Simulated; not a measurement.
# TePb2S: which structure is lowest, part 2 of 2

Which of 2 starting structures gives the lowest energy for TePb2S? Each is relaxed alike.

DFT PBE, scalar-relativistic, plane waves, PAW.

### 6 A first look at the start (candidate B)

input.yaml

```yaml
crystal:
  lattice:
    - [4.474494, 0.0, 0.0]
    - [0.0, 4.474494, 0.0]
    - [0.0, 0.0, 6.350853]
  atoms:
    - { symbol: Te, position: [0.5, 0.5, 0.0] }
    - { symbol: Pb, position: [0.0, 0.0, 0.0] }
    - { symbol: Pb, position: [0.5, 0.5, 0.5] }
    - { symbol: S, position: [0.0, 0.0, 0.5] }
basis:
  ecutwfc: 420
kpoints:
  mp_grid: { grid: [4, 4, 4] }
hamiltonian:
  xc: pbe
scf:
  occupations: { method: gaussian, width: 0.1 }
  lower_state_search: "off"
output:
  forces: true
  stress: true
  eigenvalues: true
```

Started as:

```sh
$ dft run input.yaml --threads 1 --pin off --max-ram 2560MiB --backend cpu --events-out ev --progress --plain --runs-dir out
```

Log (excerpt; [...] marks lines left out):

```text
Warning: RAYON_NUM_THREADS=1 ignored (pool sized by the plan → 1); use --threads N
[...]
Pseudopotentials: kind: paw
Pseudopotential: Te, paw, valence charge 16, recommended cutoff 420 eV (normal), Te.paw
Pseudopotential: Pb, paw, valence charge 14, recommended cutoff 420 eV (normal), Pb.paw
Pseudopotential: S, paw, valence charge 6, recommended cutoff 420 eV (normal), S.paw
Functional definition: PBE
[...]
Crystal: 4 atoms, lattice volume = 127.151 Å³
Basis set: ecut = 420 eV, 2477 PW (Γ), exchange–correlation on 60×60×90 points (8 copies of the dense FFT grid, shifted against one another)
Bands: 30, of which v1, the nominal top of the filled ones, is band 25 counted from 1 (24 counted from 0)
Symmetry: 16 space group operations
Space group: P4/mmm (ITA 123), of the structure as read, at distance tolerance 5.0e-5 Å
k-points: 18 of 64
[...]
SCF iter   1: F=—  HF=-31696.402986 eV  |F-HF|=—  |Δ(HF+E_count)|=         —  Δρ=1.13e-3  dr2=6.40e-3  ethr=1.77e-3  ⟨swp⟩=7.6  Hψ=2472  notcnv=0
[...]
SCF iter   6: F=-31696.398422 eV  HF=-31696.398422 eV  |F-HF|=1.75e-8  |Δ(HF+E_count)|=   3.24e-8  Δρ=5.42e-6  dr2=5.12e-8  ethr=2.00e-10  ⟨swp⟩=9.7  Hψ=2820  notcnv=0
[...]
SCF converged after 6 iterations
Free energy (F): -31696.398422 eV
[...]
E sigma→0 (E₀):  -31696.397562 eV
Entropy (-TS):   -0.001720 eV (-0.430 meV/atom)
Fermi energy:    7.857629 eV
[...]
--- Forces (eV/Å), atoms counted from 1 ---
  atom   1  Te     0.00000000     0.00000000     0.00000000
  atom   2  Pb     0.00000000     0.00000000     0.00000000
  atom   3  Pb     0.00000000    -0.00000000     0.00000000
  atom   4  S     -0.00000000    -0.00000000     0.00000000
[...]
--- Stress (GPa, compression-positive) ---
       -0.123942       0.000000       0.000000
        0.000000      -0.123942       0.000000
        0.000000       0.000000      -0.373224
  P = ⅓ Tr σ = -0.2070 GPa (-2.070 kbar)
--- Band table (eV; the first three rows and the last of 18) ---
[...]
```

It took 4 s on 1 thread of Arm Neoverse V1, shared host; peak memory 0.38 GiB.

The probe gives pressure -0.2 GPa, largest force 0.00 eV/Å, gap on this mesh 0.17 eV. The gap decides the next run's mesh: 8×8×6 points and a smearing of 0.01 eV.

### 7 Relaxing cell and atoms (candidate B)

input.yaml, as its differences from that of step 6:

```diff
@@ -13,3 +13,3 @@
 kpoints:
-  mp_grid: { grid: [4, 4, 4] }
+  mp_grid: { grid: [8, 8, 6] }
 hamiltonian:
@@ -17,4 +17,3 @@
 scf:
-  occupations: { method: gaussian, width: 0.1 }
-  lower_state_search: "off"
+  occupations: { method: gaussian, width: 0.01 }
 output:
@@ -23 +22,6 @@
   eigenvalues: true
+relax:
+  adjacent_minimum: "off"
+  f_tol: 0.01
+  max_steps: 80
+  cell: { stress_tol: 0.05 }
```

Started as:

```sh
$ dft run input.yaml --threads 1 --pin off --max-ram 2560MiB --backend cpu --events-out ev --progress --plain --runs-dir out
```

Log (excerpt; [...] marks lines left out):

```text
Warning: RAYON_NUM_THREADS=1 ignored (pool sized by the plan → 1); use --threads N
[...]
Pseudopotentials: kind: paw
Pseudopotential: Te, paw, valence charge 16, recommended cutoff 420 eV (normal), Te.paw
Pseudopotential: Pb, paw, valence charge 14, recommended cutoff 420 eV (normal), Pb.paw
Pseudopotential: S, paw, valence charge 6, recommended cutoff 420 eV (normal), S.paw
Functional definition: PBE
[...]
Crystal: 4 atoms, lattice volume = 127.151 Å³
Basis set: ecut = 420 eV, 2477 PW (Γ), exchange–correlation on 60×60×90 points (8 copies of the dense FFT grid, shifted against one another)
Bands: 30, of which v1, the nominal top of the filled ones, is band 25 counted from 1 (24 counted from 0)
Symmetry: 16 space group operations
Space group: P4/mmm (ITA 123), of the structure as read, at distance tolerance 5.0e-5 Å
k-points: 60 of 384
[...]
  atom   3  Pb     0.00000000     0.00000000     0.00000000
  atom   4  S      0.00000000    -0.00000000     0.00000000
[...]
--- Stress (GPa, compression-positive) ---
        0.002657       0.000000       0.000000
        0.000000       0.002657       0.000000
        0.000000       0.000000      -0.003477
  P = ⅓ Tr σ = 0.0006 GPa (0.006 kbar)
--- Band table (eV; the first three rows and the last of 60) ---
[...]
--- Relaxed structure (3 steps of the walk, 3 accepted, 1 SCFs on fresh bases) ---
  F+E_penalty+E_count = -31696.41938414 eV   max|allowed force component| = 3.604e-29 eV/Å   (the final SCF, on the basis selected at the relaxed cell)
  cell:  # Å, volume = 126.6062 Å³
    - [4.472136345928153, -8.568690303680666e-35, 0.0]
    - [-8.568690303680666e-35, 4.472136345928153, 0.0]
    - [0.0, 0.0, 6.330306461689974]
  atoms:
    - { symbol: Te, position: [0.5, 0.5, 0.0] }
    - { symbol: Pb, position: [8.249094225139162e-37, 6.830460186420962e-38, 0.0] }
    - { symbol: Pb, position: [0.5, 0.5, 0.5] }
    - { symbol: S, position: [6.988086190722984e-37, 2.6271000717003703e-38, 0.5] }
```

Wall time 52 s (1 thread of Arm Neoverse V1, shared host); peak memory 0.49 GiB.

Relaxation path:

```csv
step,energy from step 1 (eV/cell),largest force component (eV/Å),pressure (GPa),volume (Å³)
1,0.0000,0.0000,-0.18,127.15
2,-0.0006,0.0000,0.07,126.41
3,-0.0006,0.0000,0.00,126.61
4,-0.0005,0.0000,0.00,126.61
```

Step 1 is the start. Step 4 repeats the geometry before it on a plane-wave basis chosen anew for that cell, so its energy need not be comparable with the rows above.

|  | before | after | change |
| --- | --- | --- | --- |
| a (Å) | 4.474 | 4.472 | -0.1 % |
| b (Å) | 4.474 | 4.472 | -0.1 % |
| c (Å) | 6.351 | 6.330 | -0.3 % |
| volume (Å³/atom) | 31.79 | 31.65 | -0.4 % |
| shortest distance (Å) | 3.164 | 3.162 | -0.1 % |
| space group (0.01 Å) | P4/mmm | P4/mmm | same |

The run keeps the 16 symmetry operations of the start, so it could not have lowered the symmetry.

### 8 Changing settings: ecutrho_ratio 4, accuracy medium

input.yaml

```yaml
crystal:
  lattice:
    - [4.4721363459, 0.0, 0.0]
    - [0.0, 4.4721363459, 0.0]
    - [0.0, 0.0, 6.3303064617]
  atoms:
    - { symbol: Te, position: [0.5, 0.5, 0.0] }
    - { symbol: Pb, position: [0.0, 0.0, 0.0] }
    - { symbol: Pb, position: [0.5, 0.5, 0.5] }
    - { symbol: S, position: [0.0, 0.0, 0.5] }
basis:
  ecutwfc: 420
  ecutrho_ratio: 4
kpoints:
  mp_grid: { grid: [8, 8, 6] }
hamiltonian:
  xc: pbe
scf:
  occupations: { method: gaussian, width: 0.01 }
output:
  forces: true
  eigenvalues: true
  stress: true
accuracy: medium
```

Started as:

```sh
$ dft run input.yaml --threads 1 --pin off --max-ram 2560MiB --backend cpu --events-out ev --progress --plain --runs-dir out
```

Log (excerpt; [...] marks lines left out):

```text
Warning: RAYON_NUM_THREADS=1 ignored (pool sized by the plan → 1); use --threads N
[...]
Pseudopotentials: kind: paw
Pseudopotential: Te, paw, valence charge 16, recommended cutoff 420 eV (normal), Te.paw
Pseudopotential: Pb, paw, valence charge 14, recommended cutoff 420 eV (normal), Pb.paw
Pseudopotential: S, paw, valence charge 6, recommended cutoff 420 eV (normal), S.paw
Functional definition: PBE
[...]
Crystal: 4 atoms, lattice volume = 126.606 Å³
Basis set: ecut = 420 eV, 2477 PW (Γ), exchange–correlation on 60×60×90 points (8 copies of the dense FFT grid, shifted against one another)
Bands: 30, of which v1, the nominal top of the filled ones, is band 25 counted from 1 (24 counted from 0)
Symmetry: 16 space group operations
Space group: P4/mmm (ITA 123), of the structure as read, at distance tolerance 5.0e-5 Å
k-points: 60 of 384
[...]
SCF iter   1: F=—  HF=-31696.424313 eV  |F-HF|=—  |Δ(HF+E_count)|=         —  Δρ=1.11e-3  dr2=7.51e-3  ethr=1.77e-3  ⟨swp⟩=8.5  Hψ=8601  notcnv=0
[...]
SCF iter   7: F=-31696.419384 eV  HF=-31696.419384 eV  |F-HF|=4.44e-9  |Δ(HF+E_count)|=   1.03e-7  Δρ=1.63e-6  dr2=3.81e-9  ethr=2.00e-10  ⟨swp⟩=4.6  Hψ=6057  notcnv=0
[...]
SCF converged after 7 iterations
Free energy (F): -31696.419384 eV
[...]
E sigma→0 (E₀):  -31696.419384 eV
Fermi energy:    7.920412 eV
[...]
--- Forces (eV/Å), atoms counted from 1 ---
  atom   1  Te     0.00000000    -0.00000000     0.00000000
  atom   2  Pb    -0.00000000     0.00000000     0.00000000
  atom   3  Pb     0.00000000     0.00000000     0.00000000
  atom   4  S     -0.00000000     0.00000000     0.00000000
[...]
--- Stress (GPa, compression-positive) ---
        0.002645       0.000000       0.000000
        0.000000       0.002645       0.000000
        0.000000       0.000000      -0.003496
  P = ⅓ Tr σ = 0.0006 GPa (0.006 kbar)
--- Band table (eV; the first three rows and the last of 60) ---
[...]
```

Run time: 15 s. Hardware: 1 thread of Arm Neoverse V1, shared host; peak memory 0.47 GiB.

```
    run     ending  energy change  pressure (GPa)  gap (eV)  force (eV/Å)  cycles  time
 step 7  converged              0             0.0      0.15          0.00       -  52 s
variant  converged   0.0 meV/atom             0.0      0.15          0.00       7  15 s
```

The changed keys (ecutrho_ratio and accuracy) make no visible difference here (energy 0.0 meV/atom).

### 9 Ranking

The summary covers parts 1 to 2.

Formation energies count from the elements, computed with the same settings in runs not shown here.

| candidate | start | space group at the end | atoms | volume (Å³/atom) | energy above the lowest (meV/atom) | gap on the mesh (eV) | formation energy (eV/atom) |
| --- | --- | --- | --- | --- | --- | --- | --- |
| A | structure listed in a database for this formula (R-3m, No. 166) | R-3m | 4 | 31.02 | 0.0 | 0.64 | -0.457 |
| B | structure listed in a database for this formula (P4/mmm, No. 123) | P4/mmm | 4 | 31.65 | 62.7 | 0.15 | -0.394 |

The lowest is A, in R-3m; B follows 63 meV/atom higher. Other structures, not tried here, may lie lower. With -0.46 eV/atom the lowest lies under the elements, which doesn't yet make it stable against other compounds of them. Spin-orbit coupling is left out, which matters for the bands of Pb, Te.

These are semilocal Kohn-Sham gaps, which aren't the measured quantity. Such gaps usually fall short of the measured ones; spin-orbit coupling, left out here, narrows gaps with Pb, Te, so the two errors partly cancel.
